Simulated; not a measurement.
# CO2 (CO2-V): phonons

Aim: for CO2 (CO2-V), 3 runs in a chain (phonons).

Program: an electronic-structure code. Level of theory: DFT PBE+D3(BJ), scalar-relativistic, plane waves, PAW. These are calculated values, not measurements.

**What is known from experiment.**

Phase V is a polymeric, tetragonal form of carbon dioxide built from $\mathrm{CO_4}$ tetrahedra, with space group $I\bar{4}2d$. The measurements were made on laser-heated samples in diamond anvil cells, and the zero-pressure properties below are parameters of fits to data over a range of pressures.

X-ray diffraction at about 100 K gives a zero-pressure volume of $22.56 \pm 0.04\ \text{Å}^3$ per formula unit, with $B_0'$ fixed at 4 [2]. At room temperature, a fit combining megabar results with literature data for samples embedded in helium gives a bulk modulus $B_0 = 114 \pm 5$ GPa and $B_0' = 5.7 \pm 0.3$, the volume being held at $22.75\ \text{Å}^3$ [1]. A Birch–Murnaghan fit to room-temperature data reaching 286 GPa gives $B_0' = 4.8$ [2]. The two derivatives depend on the data chosen and on the $B_0$ and $V_0$ paired with them.

The room-temperature frequency of the $A_1$ Raman mode is described by a fourth-order polynomial in pressure, with a zero-pressure term of $665.5\ \mathrm{cm^{-1}}$ and a linear coefficient of $3.829\ \mathrm{cm^{-1}\,GPa^{-1}}$ [2]. The mode Grüneisen parameter is $1.0 \pm 0.1$, independent of pressure within the accuracy of the data [2]. The polynomial's initial slope, combined with the bulk modulus above, implies a lower value, roughly 0.7, at zero pressure.

Sources

[1] "Crystalline polymeric carbon dioxide stable at megabar pressures" (2018, doi:10.1038/s41467-018-05593-8)
[2] "Assessing the stability fields of molecular and polymeric CO2" (2023, arXiv:2304.11224)

The runs below aren't set against these values.

## (1) The starting structure

It takes space group I-42d (No. 122, tetragonal). Conventional cell: a = 3.777 Å, b = 3.777 Å, c = 5.928 Å, α = 90.00°, β = 90.00°, γ = 90.00°. Around C (site symmetry -4) lie 4 O at 1.38 Å. O (site symmetry 2) is surrounded by 2 C at 1.38 Å.

Structure file:

```
C O
1.0
    -1.88858    1.88858    2.96395
     1.88858   -1.88858    2.96395
     1.88858    1.88858   -2.96395
C O
2 4
Direct
  0.00000 0.00000 0.00000
  0.75000 0.25000 0.50000
  0.37500 0.30728 0.43228
  0.69272 0.12500 0.06772
  0.87500 0.94272 0.56772
  0.05728 0.62500 0.93228
```

## (2) Zone-centre phonons at 15 GPa

It takes the final geometry of an earlier run.

input.yaml

```yaml
crystal:
  lattice:
    - [-1.8885809754, 1.8885809754, 2.9639521617]
    - [1.8885809754, -1.8885809754, 2.9639521617]
    - [1.8885809754, 1.8885809754, -2.9639521617]
  atoms:
    - { symbol: C, position: [0.0, 0.0, 0.0] }
    - { symbol: C, position: [0.75, 0.25, 0.5] }
    - { symbol: O, position: [0.375, 0.3072837837, 0.4322837837] }
    - { symbol: O, position: [0.6927162163, 0.125, 1.0677162163] }
    - { symbol: O, position: [0.875, 0.9427162163, 0.5677162163] }
    - { symbol: O, position: [0.0572837837, 0.625, -0.0677162163] }
scf:
  occupations: { method: fixed }
output: {}
hamiltonian:
  xc: pbe
  dispersion: d3bj
basis:
  ecutwfc: 600
kpoints:
  mp_grid: { grid: [8, 8, 8] }
phonons:
  method: dfpt
  dielectric: true
  eigenvectors: false
  rigid_motions: translations
```

Started as:

```sh
dft run input.yaml --threads 4 --pin off --max-ram 10240MiB --backend cpu --events-out ev --progress --plain --runs-dir out
```

Log:

```text
Warning: RAYON_NUM_THREADS=4 ignored (pool sized by the plan → 4); use --threads N
Engine: dft, x86_64-unknown-linux-gnu
Pseudopotentials: kind: paw
Pseudopotential: C, paw, valence charge 4, recommended cutoff 420 eV (normal), C.paw
Pseudopotential: O, paw, valence charge 6, recommended cutoff 420 eV (normal), O.paw
Functional definition: PBE
  parameter kappa = 0.804
  parameter beta = 0.06672455060314922
  exchange = pbe_x(kappa = kappa, mu = beta*pi^2/3)
  correlation = pbe_c(beta = beta)
Crystal: 6 atoms, lattice volume = 42.287 Å³
Basis set: ecut = 600 eV, 1419 PW (Γ), exchange–correlation on 64×64×64 points (8 copies of the dense FFT grid, shifted against one another)
Bands: 22, of which v1, the nominal top of the filled ones, is band 16 counted from 1 (15 counted from 0)
Symmetry: 8 space group operations
k-points: 260 of 512 (irreducible under 1 space group operation, time reversal used)
Non-local potential: C, projectors of the file, l = 0: 2, l = 1: 2, l = 2: 1
Non-local potential: O, projectors of the file, l = 0: 2, l = 1: 2, l = 2: 1
PAW form: soft (Blöchl's): semilocal exchange-correlation on the pseudo side does not see the compensation charge
PAW one-centre angular grid: C, 110 points (default); XC on 64 Gauss nodes
PAW one-centre angular grid: O, 110 points (default); XC on 64 Gauss nodes
Initial density: superposition of atomic densities (neutral atoms: chi_scale 0, normalization atom), corrected by the library's trained network
Initial wavefunctions: pseudopotential atomic-orbital guess
Functional: x = pbe(κ = 0.804, μ = 0.2195149727645171), c = pbe(β = 0.06672455060314922)
SCF iter   1: F=—  HF=-2767.367491 eV  |F-HF|=—  |Δ(HF+E_count)|=         —  Δρ=5.60e-3  dr2=7.12e-3  ethr=1.77e-3  ⟨swp⟩=5.2  Hψ=22261  notcnv=0  defer=1013
preconditioner: auto → none  [insulator: Δε(μ)=7.814 eV  Ē_g=19.661 eV  n_scr=14 (ndim 8)  ℏωp=32.3 eV  f_vac=0.002  ε∞_Penn≈3.7]
SCF iter   2: F=—  HF=-2767.368872 eV  |F-HF|=—  |Δ(HF+E_count)|=   1.38e-3  Δρ=2.73e-3  dr2=1.07e-3  ethr=2.22e-5  ⟨swp⟩=2.2  Hψ=11811  notcnv=0  defer=1033
SCF iter   3: F=—  HF=-2767.369173 eV  |F-HF|=—  |Δ(HF+E_count)|=   3.01e-4  Δρ=1.31e-3  dr2=1.40e-4  ethr=3.35e-6  ⟨swp⟩=2.0  Hψ=8881  notcnv=0  defer=1037
SCF iter   4: F=—  HF=-2767.369530 eV  |F-HF|=—  |Δ(HF+E_count)|=   3.57e-4  Δρ=2.38e-4  dr2=6.39e-6  ethr=4.37e-7  ⟨swp⟩=2.4  Hψ=9627  notcnv=0  defer=995
SCF iter   5: F=—  HF=-2767.369544 eV  |F-HF|=—  |Δ(HF+E_count)|=   1.45e-5  Δρ=2.85e-5  dr2=1.32e-7  ethr=2.00e-8  ⟨swp⟩=2.0  Hψ=8613  notcnv=0  defer=486
SCF iter   6: F=—  HF=-2767.369545 eV  |F-HF|=—  |Δ(HF+E_count)|=   1.76e-7  Δρ=3.53e-6  dr2=2.06e-9  ethr=4.12e-10  ⟨swp⟩=2.0  Hψ=9216  notcnv=0  defer=486
SCF iter   7: F=-2767.369545 eV  HF=-2767.369545 eV  |F-HF|=5.64e-11  |Δ(HF+E_count)|=   3.56e-9  Δρ=4.76e-7  dr2=4.12e-11  ethr=1.00e-12  ⟨swp⟩=11.9  Hψ=40331  notcnv=0
SCF 1 converged in 7 iterations: F = -2767.369545 eV  dr2 = 4.12e-11
NSCF: frozen V_eff on 3 k-points
DFPT response loops at Γ: preconditioner auto → none (the input reference at scf.mixing.eps_inf says where Resta's filter doesn't serve); β = 0.50; Broyden in place of MSR1
SCF converged after 7 iterations
Free energy (F): -2767.369545 eV
Harris-Foulkes:  -2767.369545 eV  (|F-HF|=5.64e-11)
Internal energy: -2767.369545 eV  (E = F + TS)
E sigma→0 (E₀):  -2767.369545 eV
Fermi energy:    6.487320 eV
--- Per-component energies (eV) ---
  E_band       = -74.628615
  E_kinetic    = 890.336365
  E_local      = -1612.718702  (includes V_loc(G=0)·N_el)
  E_nonlocal   = 245.902849
  E_hartree    = 527.289445
  E_xc         = -389.596382
  E_vxc        = -493.984489  (∫ρ·V_xc dr)
  E_paw        = -832.908963  (= ΣΔE_a)
  E_vpaw       = -158.745937  (= ΣTr[D̂ρ^β])
  E_aug_tail   = 0.002512  (compensation charges beyond the density's cutoff)
  E_ewald      = -1595.001968
  E_disp       = -0.674700  (pairwise vdW)
  E_smearing   = -0.000000  (= −TS)
  E_closure    = 0.000000  (closes the sum)
  Σ components = -2767.369545   (vs F -2767.369545, Δ=0.00e0)
--- Band table (eV; the first three rows and the last of 260) ---
  k-point 0: bands = ["-18.1392", "-12.6412", "-12.6412", "-11.9546", "-8.0420", "-3.4089", "-3.4089", "-2.0541", "1.6334", "2.1951", "3.6826", "4.9155", "4.9155", "5.7861", "5.7861", "6.2029", "14.2633", "16.4324", "16.4324", "16.6201", "18.8599", "19.8025"]
  k-point 1: bands = ["-17.9823", "-13.0193", "-12.6961", "-12.0490", "-7.6927", "-3.6603", "-3.1945", "-1.8262", "1.4366", "2.5246", "3.8567", "4.8834", "5.0362", "5.4050", "5.6885", "5.9760", "14.5424", "16.4341", "16.5332", "16.9385", "18.9030", "19.7842"]
  k-point 2: bands = ["-17.5254", "-13.8724", "-12.8123", "-12.3171", "-6.8954", "-4.1591", "-2.6347", "-1.4002", "1.0452", "3.1996", "3.8984", "4.2313", "5.2761", "5.3285", "5.5492", "5.7712", "15.0312", "16.4013", "17.0227", "17.1787", "18.8489", "19.4032"]
  k-point 259: bands = ["-15.9598", "-15.9598", "-12.9541", "-12.9541", "-4.1069", "-4.1069", "-1.9822", "-1.9822", "2.6772", "2.6772", "3.3977", "3.3977", "3.5565", "3.5565", "6.4158", "6.4158", "15.4617", "15.4617", "17.7238", "17.7238", "18.1859", "18.1859"]
--- Phonons (Γ-DFPT): 5 representative perturbations + reference, on 260 of 512 k-points (Σ response iterations 16) ---
  k mesh reduced under 1 symmetry operation, with k and −k counted as one. Each operation leaves every solved perturbation unchanged. A smaller set is not considered because the run solves the response to a homogeneous field
  ASR residual: 1.985e-4 → 0.000e0 eV/Å²; symmetrization residual: 1.449e-5 eV/Å²
  pairwise dispersion correction: d3bj (s6 = 1.0, s8 = 0.7875, a1 = 0.4289, a2_bohr = 4.4407), with the weights of each atom's references fixed at the reference crystal's, and the forces and stress that the weights' published response gives there kept as a pressure on the atom's counted neighbours (hamiltonian.dispersion)
  ASR residual per site (eV/Å²): 1.98e-4 1.98e-4 9.00e-5 9.00e-5 9.00e-5 9.00e-5
  Γ frequencies (cm⁻¹): 0.00 0.00 0.00 385.59 385.59 570.54 697.47 712.20 827.08 865.06 865.06 938.20 938.20 950.35 1094.89 1104.40 1104.40 1133.87
  ε∞ (high-frequency dielectric tensor):
        3.264765     0.000000    -0.000000
       -0.000000     3.264765    -0.000000
        0.000000     0.000000     3.267312
  ε⁰ (static dielectric tensor: ions relaxed, cell fixed):
        5.950292    -0.000000     0.000000
       -0.000000     5.950292     0.000000
        0.000000     0.000000     6.281817
  ε⁰ − ε∞ (ionic part):
        2.685527    -0.000000     0.000000
       -0.000000     2.685527     0.000000
        0.000000     0.000000     3.014505
  softest optical mode at Γ: 385.59 cm⁻¹; the repairs (sum rule, projections) moved no ω² at Γ by more than (3.29 cm⁻¹)²
  Born effective charges Z* (e; rows j = field, columns β = displacement):
    site 0:
         2.80958   -0.70581   -0.00000
         0.70581    2.80958    0.00000
         0.00000    0.00000    2.81639
    site 1:
         2.80958    0.70581   -0.00000
        -0.70581    2.80958    0.00000
        -0.00000    0.00000    2.81639
    site 2:
        -0.92310    0.00000   -0.00000
         0.00000   -1.88648   -0.80523
        -0.00000   -0.68704   -1.40820
    site 3:
        -1.88648    0.00000    0.80523
         0.00000   -0.92310    0.00000
         0.68704    0.00000   -1.40820
    site 4:
        -0.92310    0.00000   -0.00000
         0.00000   -1.88648    0.80523
         0.00000    0.68704   -1.40820
    site 5:
        -1.88648    0.00000   -0.80523
         0.00000   -0.92310    0.00000
        -0.68704    0.00000   -1.40820
  Z* charge neutrality: 2.043e-5 e pre-enforcement
  k-mesh period / interband length: 31.9 Å / 1.05 Å = 30.37 at k = (0.0000, 0.0000, 0.0000), direct gap 8.060 eV — 14 or more, which is no proof of convergence
  optical modes at Γ without the LO–TO term, one row a degenerate level:
      ω (cm⁻¹)  modes    IR ((D/Å)²/amu)
        385.59      2             0.6057
        570.54      1             0.0000
        697.47      1             0.0000
        712.20      1            11.9742
        827.08      1             0.0000
        865.06      2             3.2276
        938.20      2            77.3421
        950.35      1            32.6584
       1094.89      1             0.0000
       1104.40      2            12.4841
       1133.87      1             0.0000
  optical modes at Γ + LO–TO along q̂ = [1.0000, 0.0000, 0.0000]:
      ω (cm⁻¹)  modes    IR ((D/Å)²/amu)
        385.59      1             0.3028
        388.68      1             0.0794
        570.54      1             0.0000
        697.47      1             0.0000
        712.20      1            11.9742
        827.08      1             0.0000
        865.06      1             1.6138
        867.51      1             0.0455
        938.20      1            38.6710
        950.35      1            32.6584
       1070.63      1             2.4441
       1094.89      1             0.0000
       1104.40      1             6.2420
       1133.87      1             0.0000
       1292.48      1            44.2608
  optical modes at Γ + LO–TO along q̂ = [0.0000, 1.0000, 0.0000]:
      ω (cm⁻¹)  modes    IR ((D/Å)²/amu)
        385.59      1             0.3028
        388.68      1             0.0794
        570.54      1             0.0000
        697.47      1             0.0000
        712.20      1            11.9742
        827.08      1             0.0000
        865.06      1             1.6138
        867.51      1             0.0455
        938.20      1            38.6710
        950.35      1            32.6584
       1070.63      1             2.4441
       1094.89      1             0.0000
       1104.40      1             6.2420
       1133.87      1             0.0000
       1292.48      1            44.2608
  optical modes at Γ + LO–TO along q̂ = [0.0000, 0.0000, 1.0000]:
      ω (cm⁻¹)  modes    IR ((D/Å)²/amu)
        385.59      2             0.6057
        570.54      1             0.0000
        697.47      1             0.0000
        761.25      1             1.6114
        827.08      1             0.0000
        865.06      2             3.2276
        938.20      2            77.3421
       1094.89      1             0.0000
       1104.40      2            12.4841
       1133.87      1             0.0000
       1232.84      1            43.0212
```

It took 1.8 min on 4 threads of Intel Xeon Platinum 8259CL at 2.50GHz (Skylake/Cascade Lake), shared host; peak memory 1.7 GiB.

The optical modes at Γ, the three translations left out and without the macroscopic field of LO modes (i: imaginary):

```csv
cm⁻¹,meV,modes,IR intensity ((D/Å)²/amu)
386,47.8,2,0.61
571,70.7,1,0.00
697,86.5,1,0.00
712,88.3,1,11.97
827,102.5,1,0.00
865,107.3,2,3.23
938,116.3,2,77.34
950,117.8,1,32.66
1095,135.7,1,0.00
1104,136.9,2,12.48
1134,140.6,1,0.00
```

Diagonal Born charges in e, distinct sites:

```csv
atom,Z*xx,Z*yy,Z*zz,mean
C1,2.81,2.81,2.82,2.81
O3,-0.92,-1.89,-1.41,-1.41
```

Each polar mode adds Δε = (4.92064×10⁷/V)·S/ν² along z (S its oscillator strength in e²/amu, ν in cm⁻¹, V = 42.29 Å³):

```csv
ν (cm⁻¹),S_zz,Δε
712.2,0.5190,1.19
950.4,1.4156,1.82
```

The sum is 3.01; with ε∞,zz = 3.27 that makes 6.28, and the run's static tensor has 6.28.

For a wave vector along z the longitudinal modes lie at 761, 1233 cm⁻¹. The Lyddane–Sachs–Teller product Π(ν_LO/ν_TO)² = 1.92 matches ε0/ε∞ = 1.92.

(Continued in part 2 of 3.)
